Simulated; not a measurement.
# SiO2: from the listed structure to its properties

Aim: for SiO2, relax cell and atoms, see whether it has a gap, which orbitals make up the states near it and how charge is shared and get the carriers' masses.

Computed with an electronic-structure code (DFT r2SCAN, scalar-relativistic, plane waves, PAW, unless a step's input says otherwise).

### Step 1. The system as given

Symmetry: I-42d, No. 122, tetragonal system. Conventional cell: a = 4.748 Å, b = 4.748 Å, c = 7.488 Å, α = 90.00°, β = 90.00°, γ = 90.00°. Si (site symmetry -4) has 4 O at 1.62 Å as nearest neighbours. O (site symmetry 2) has 2 Si at 1.62 Å as nearest neighbours.

Structure file:

```cif
data_structure
_symmetry_space_group_name_H-M 'P 1'
_symmetry_Int_Tables_number 1
_cell_length_a 5.0289
_cell_length_b 5.0289
_cell_length_c 5.0289
_cell_angle_alpha 123.661
_cell_angle_beta 123.661
_cell_angle_gamma 83.768
_cell_volume 84.41
loop_
_atom_site_label
_atom_site_type_symbol
_atom_site_fract_x
_atom_site_fract_y
_atom_site_fract_z
_atom_site_occupancy
Si1 Si 0.00000 0.00000 0.00000 1
Si2 Si 0.75000 0.25000 0.50000 1
O1 O 0.99838 0.62500 0.87338 1
O2 O 0.37500 0.24838 0.37338 1
O3 O 0.75162 0.12500 0.12662 1
O4 O 0.87500 0.00162 0.62662 1
```

Source of the structure: the Crystallography Open Database.

### Step 2. Quick check of gap, pressure and forces

input.yaml reads:

```yaml
crystal:
  lattice:
    - [-2.37405, 2.37405, 3.744]
    - [2.37405, -2.37405, 3.744]
    - [2.37405, 2.37405, -3.744]
  atoms:
    - { symbol: Si, position: [0.0, 0.0, 0.0] }
    - { symbol: Si, position: [0.75, 0.25, 0.5] }
    - { symbol: O, position: [0.99838, 0.625, 0.87338] }
    - { symbol: O, position: [0.375, 0.24838, 0.37338] }
    - { symbol: O, position: [0.75162, 0.125, 0.12662] }
    - { symbol: O, position: [0.875, 0.00162, 0.62662] }
basis:
  ecutwfc: 500
kpoints:
  mp_grid: { grid: [6, 6, 6] }
hamiltonian:
  xc: r2scan
scf:
  occupations: { method: gaussian, width: 0.1 }
output:
  forces: true
  stress: true
  eigenvalues: true
```

Command:

```
$ dft run input.yaml --threads 1 --pin off --max-ram 2560MiB --backend cpu --events-out ev --progress --plain --runs-dir out
```

What it wrote:

```text
Warning: RAYON_NUM_THREADS=1 ignored (pool sized by the plan → 1); use --threads N
Engine: dft, aarch64-unknown-linux-gnu
Pseudopotentials: kind: paw
Pseudopotential: Si, paw, valence charge 4, recommended cutoff 500 eV (meta_gga), Si.paw
Pseudopotential: O, paw, valence charge 6, recommended cutoff 500 eV (meta_gga), O.paw
Functional definition: r2SCAN
  parameter k0 = 0.174
  parameter k1 = 0.065
  parameter a1 = 4.9479
  exchange = r2scan_x(k0 = k0, k1 = k1, a1 = a1)
  correlation = r2scan_c
Crystal: 6 atoms, lattice volume = 84.406 Å³
Basis set: ecut = 500 eV, 2141 PW (Γ), exchange–correlation on 160×160×160 points (64 copies of the dense FFT grid, shifted against one another)
Bands: 22, of which v1, the nominal top of the filled ones, is band 16 counted from 1 (15 counted from 0)
Symmetry: 8 space group operations
Space group: I-42d (ITA 122), of the structure as read, at distance tolerance 4.4e-5 Å
k-points: 30 of 216 (time reversal used)
Non-local potential: Si, projectors of the file, l = 0: 2, l = 1: 2, l = 2: 2
Non-local potential: O, projectors of the file, l = 0: 2, l = 1: 2, l = 2: 1
PAW form: soft (Blöchl's): semilocal exchange-correlation on the pseudo side does not see the compensation charge
PAW frozen core: Si, regenerated for the run's functional (the file was generated under x = pbe(κ = 0.804, μ = 0.2195149727645171), c = pbe(β = 0.06672455060314922))
PAW frozen core: O, regenerated for the run's functional (the file was generated under x = pbe(κ = 0.804, μ = 0.2195149727645171), c = pbe(β = 0.06672455060314922))
PAW one-centre angular grid: Si, 302 points (default); XC on 160 Gauss nodes
PAW one-centre angular grid: O, 302 points (default); XC on 160 Gauss nodes
Initial density: superposition of atomic densities (neutral atoms: chi_scale 0, normalization atom), corrected by the library's trained network
Initial wavefunctions: pseudopotential atomic-orbital guess
Functional: x = r2scan, c = r2scan; τ floored in thin density (d = 2e-4 eV/Å³)
SCF iter   1: F=—  HF=-3559.948187 eV  |F-HF|=—  |Δ(HF+E_count)|=         —  Δρ=7.22e-3  dr2=4.45e-2  dr2_τ=5.20e-1  ethr=1.77e-3  ⟨swp⟩=6.2  Hψ=3940  notcnv=0
preconditioner: auto → none  [insulator: Δε(μ)=6.738 eV  Ē_g=17.917 eV  σ=0.100 eV  W_gap=1.00  n_scr=14 (ndim 8)  ℏωp=22.9 eV  f_vac=0.207  D(μ)=0.00/eV (n_scr^D=0)  ε∞_Penn≈2.6]
SCF iter   2: F=—  HF=-3560.112006 eV  |F-HF|=—  |Δ(HF+E_count)|=   1.64e-1  Δρ=4.46e-3  dr2=6.70e-3  dr2_τ=1.39e-3  ethr=1.39e-4  ⟨swp⟩=2.0  Hψ=1509  notcnv=0  defer=53
SCF iter   3: F=—  HF=-3560.111750 eV  |F-HF|=—  |Δ(HF+E_count)|=   2.55e-4  Δρ=1.42e-3  dr2=9.22e-4  dr2_τ=1.08e-4  ethr=2.09e-5  ⟨swp⟩=2.0  Hψ=1087  notcnv=0  defer=23
automatic band count: iteration 3 solves 21 bands in place of 22: the levels show a gap, and the empty bands left out lie too high to hold charge; the band table lists the bands solved (type scf.n_extra_bands for more)
SCF iter   4: F=—  HF=-3560.111723 eV  |F-HF|=—  |Δ(HF+E_count)|=   2.73e-5  Δρ=2.46e-4  dr2=3.35e-5  dr2_τ=3.58e-6  ethr=2.88e-6  ⟨swp⟩=3.0  Hψ=1207  notcnv=0  defer=23
SCF iter   5: F=—  HF=-3560.111715 eV  |F-HF|=—  |Δ(HF+E_count)|=   7.63e-6  Δρ=5.82e-5  dr2=2.08e-6  dr2_τ=1.51e-7  ethr=1.05e-7  ⟨swp⟩=2.0  Hψ=1066  notcnv=0  defer=23
SCF iter   6: F=-3560.111716 eV  HF=-3560.111716 eV  |F-HF|=3.77e-9  |Δ(HF+E_count)|=   4.93e-7  Δρ=1.26e-5  dr2=9.83e-8  dr2_τ=3.69e-9  ethr=3.13e-10  ⟨swp⟩=7.9  Hψ=3524  notcnv=0
SCF 1 converged in 6 iterations: F = -3560.111716 eV  dr2 = 9.83e-8
SCF converged after 6 iterations
Free energy (F): -3560.111716 eV
Harris-Foulkes:  -3560.111716 eV  (|F-HF|=3.77e-9)
Internal energy: -3560.111716 eV  (E = F + TS)
E sigma→0 (E₀):  -3560.111716 eV
Fermi energy:    4.054436 eV
--- Per-component energies (eV) ---
  E_band       = -194.883457
  E_kinetic    = 808.787190
  E_local      = -2199.946339  (includes V_loc(G=0)·N_el)
  E_nonlocal   = 235.680666
  E_hartree    = 807.623482
  E_xc         = -399.993067
  E_vxc        = -529.635061  (∫ρ·V_xc dr)
  E_paw        = -1683.286869  (= ΣΔE_a)
  E_vpaw       = -158.480507  (= ΣTr[D̂ρ^β])
  E_aug_tail   = 0.004133  (compensation charges beyond the density's cutoff)
  E_vtau       = 33.469729  (kinetic-family band-sum trace: ∫τ·v_τ [+ j·A + Jᵃ·Aᵃ] dr)
  E_ewald      = -1128.700283
  E_core_change = -0.280630  (= ΣΔE_core)
  E_smearing   = -0.000000  (= −TS)
  E_closure    = -0.000000  (closes the sum)
  Σ components = -3560.111716   (vs F -3560.111716, Δ=0.00e0)
--- Forces (eV/Å), atoms counted from 1 ---
  atom   1  Si    -0.00000000    -0.00000000    -0.00000000
  atom   2  Si    -0.00000000     0.00000000     0.00000000
  atom   3  O     -0.00000000    -0.19264154    -0.00000000
  atom   4  O     -0.19264154    -0.00000000    -0.00000000
  atom   5  O     -0.00000000     0.19264154     0.00000000
  atom   6  O      0.19264154     0.00000000    -0.00000000
  max |Σ_I F_I| component: 5.55e-17 eV/Å
--- Stress (GPa, compression-positive) ---
       -0.637113      -0.000000       0.000000
       -0.000000      -0.637113       0.000000
        0.000000       0.000000      -2.680207
  P = ⅓ Tr σ = -1.3181 GPa (-13.181 kbar)
--- Band table (eV; the first three rows and the last of 30) ---
  k-point 0: bands = ["-19.3503", "-17.2718", "-17.2533", "-17.2533", "-8.1286", "-4.6052", "-4.6052", "-4.3389", "-1.7940", "-1.3358", "-0.6553", "-0.6553", "-0.6256", "-0.3496", "0.7061", "0.7061", "7.4018", "10.2450", "13.0494", "13.0494", "13.1012"]
  k-point 1: bands = ["-19.2297", "-17.4254", "-17.2824", "-17.2698", "-7.8786", "-4.8796", "-4.4730", "-4.1712", "-1.8955", "-1.2246", "-1.0368", "-0.7491", "-0.6336", "-0.1761", "0.6540", "0.6588", "8.0516", "10.6914", "12.2043", "12.8245", "12.9993"]
  k-point 2: bands = ["-18.8899", "-17.8586", "-17.3086", "-17.3028", "-7.2143", "-5.4882", "-4.1628", "-3.9658", "-2.0653", "-1.5743", "-1.1124", "-1.0732", "-0.4287", "0.0349", "0.5351", "0.5495", "9.5363", "11.6446", "11.6585", "11.9730", "13.0127"]
  k-point 29: bands = ["-18.4356", "-18.4356", "-17.2850", "-17.2850", "-6.1141", "-6.1141", "-4.0053", "-4.0053", "-1.6756", "-1.6756", "-1.2265", "-1.2265", "-0.8220", "-0.8220", "0.5978", "0.5978", "10.4847", "10.4847", "11.2749", "11.2749", "14.0054"]
```

It took 14 s on 1 thread of Arm Neoverse V1, shared host; peak memory 0.56 GiB.

From the probe: pressure -1.3 GPa, largest force 0.19 eV/Å, gap on this mesh 6.70 eV. By this gap the next run takes a mesh of 8×8×8 and a smearing of 0.02 eV.

(Part 1 of 3 ends here.)
